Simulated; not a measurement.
Program: an electronic-structure code.

Input file:

```yaml
crystal:
  lattice:
    - [5.55105, 0.0, 0.0]
    - [-2.775525, 5.366436, 0.0]
    - [0.0, 0.0, 17.409548]
  atoms:
    - { symbol: Zn, position: [0.3333333, 0.0, 0.0574397] }
    - { symbol: Zn, position: [0.58259844, 0.65935408, 0.0865199] }
    - { symbol: O, position: [0.29835476, 0.67783928, 0.0334144] }
    - { symbol: O, position: [0.57199178, 0.31862445, 0.0910182] }
    - { symbol: Zn, position: [0.97873001, 0.00143582, 0.20461915] }
    - { symbol: Zn, position: [0.97758971, 0.50041765, 0.09695227] }
    - { symbol: O, position: [0.9686139, 0.84899518, 0.10431324] }
    - { symbol: O, position: [0.9684821, 0.34893418, 0.19758015] }
    - { symbol: Zn, position: [0.58287943, 0.15924222, 0.21598578] }
    - { symbol: Zn, position: [0.33258895, 0.50096818, 0.24468888] }
    - { symbol: O, position: [0.57227041, 0.81888157, 0.2106688] }
    - { symbol: O, position: [0.29856823, 0.17857499, 0.26870851] }
    - { symbol: C, position: [0.3149046, 0.38740957, 0.47283373] }
    - { symbol: F, position: [0.08063936, 0.18115172, 0.46385094] }
    - { symbol: F, position: [0.52203072, 0.3358293, 0.46247225] }
    - { symbol: F, position: [0.33050435, 0.55910402, 0.42125341] }
    - { symbol: F, position: [0.32715753, 0.47823027, 0.54359355] }
basis:
  ecutwfc: 420.0
kpoints:
  mp_grid: { grid: [3, 3, 1] }
hamiltonian:
  xc: pbe
  pseudopotentials: { kind: paw, paw: { folder: soft_1 } }
scf:
  occupations: { method: gaussian, width: 0.05 }
  lower_state_search: "off"
  max_iter: 90
neb:
  images: 0
  f_tol: 0.05
  initial_path: idpp
  max_iterations: 8
  optimiser: fire
  constraints: [{ sites: [0] }]
  final_atoms:
    - { symbol: Zn, position: [0.33333331, 0.0, 0.05743975] }
    - { symbol: Zn, position: [0.33120076, 0.50719329, 0.05469561] }
    - { symbol: O, position: [0.12737555, 0.67062941, 0.028097] }
    - { symbol: O, position: [0.11454793, 0.16328444, 0.05376445] }
    - { symbol: Zn, position: [0.83235758, 0.01411462, 0.12513387] }
    - { symbol: Zn, position: [0.90529209, 0.54969839, 0.12527502] }
    - { symbol: O, position: [0.6216835, 0.65817961, 0.12754418] }
    - { symbol: O, position: [0.6210467, 0.19412821, 0.12943442] }
    - { symbol: Zn, position: [0.41313844, 0.04970244, 0.22807625] }
    - { symbol: Zn, position: [0.43587997, 0.60846808, 0.23008868] }
    - { symbol: O, position: [0.15915109, 0.70814216, 0.21092056] }
    - { symbol: O, position: [0.42727078, 0.32889353, 0.28807717] }
    - { symbol: C, position: [0.38585213, 0.30908633, 0.36469782] }
    - { symbol: F, position: [0.72718669, 0.96499914, 0.25569937] }
    - { symbol: F, position: [0.6203772, 0.43160348, 0.40426847] }
    - { symbol: F, position: [0.21909158, 0.40557818, 0.38670285] }
    - { symbol: F, position: [0.2719262, 0.06653543, 0.3867546] }
  order_check: true
```

Run as:

```bash
$ dft run input.yaml --threads 4 --pin off --max-ram 10240MiB --backend cpu --events-out ev --progress --plain --runs-dir out
```

Question: What does the program answer?

Answer: The input was rejected before any iteration.

```
Error: invalid value for `neb.images`: must be ≥ 1; got 0
```

Timing: the PBE path search behind this (17 atoms in its input) lasted 0.02 s of wall time on 4 threads of Arm Neoverse V2. The host was shared with other jobs. The program was a development build.
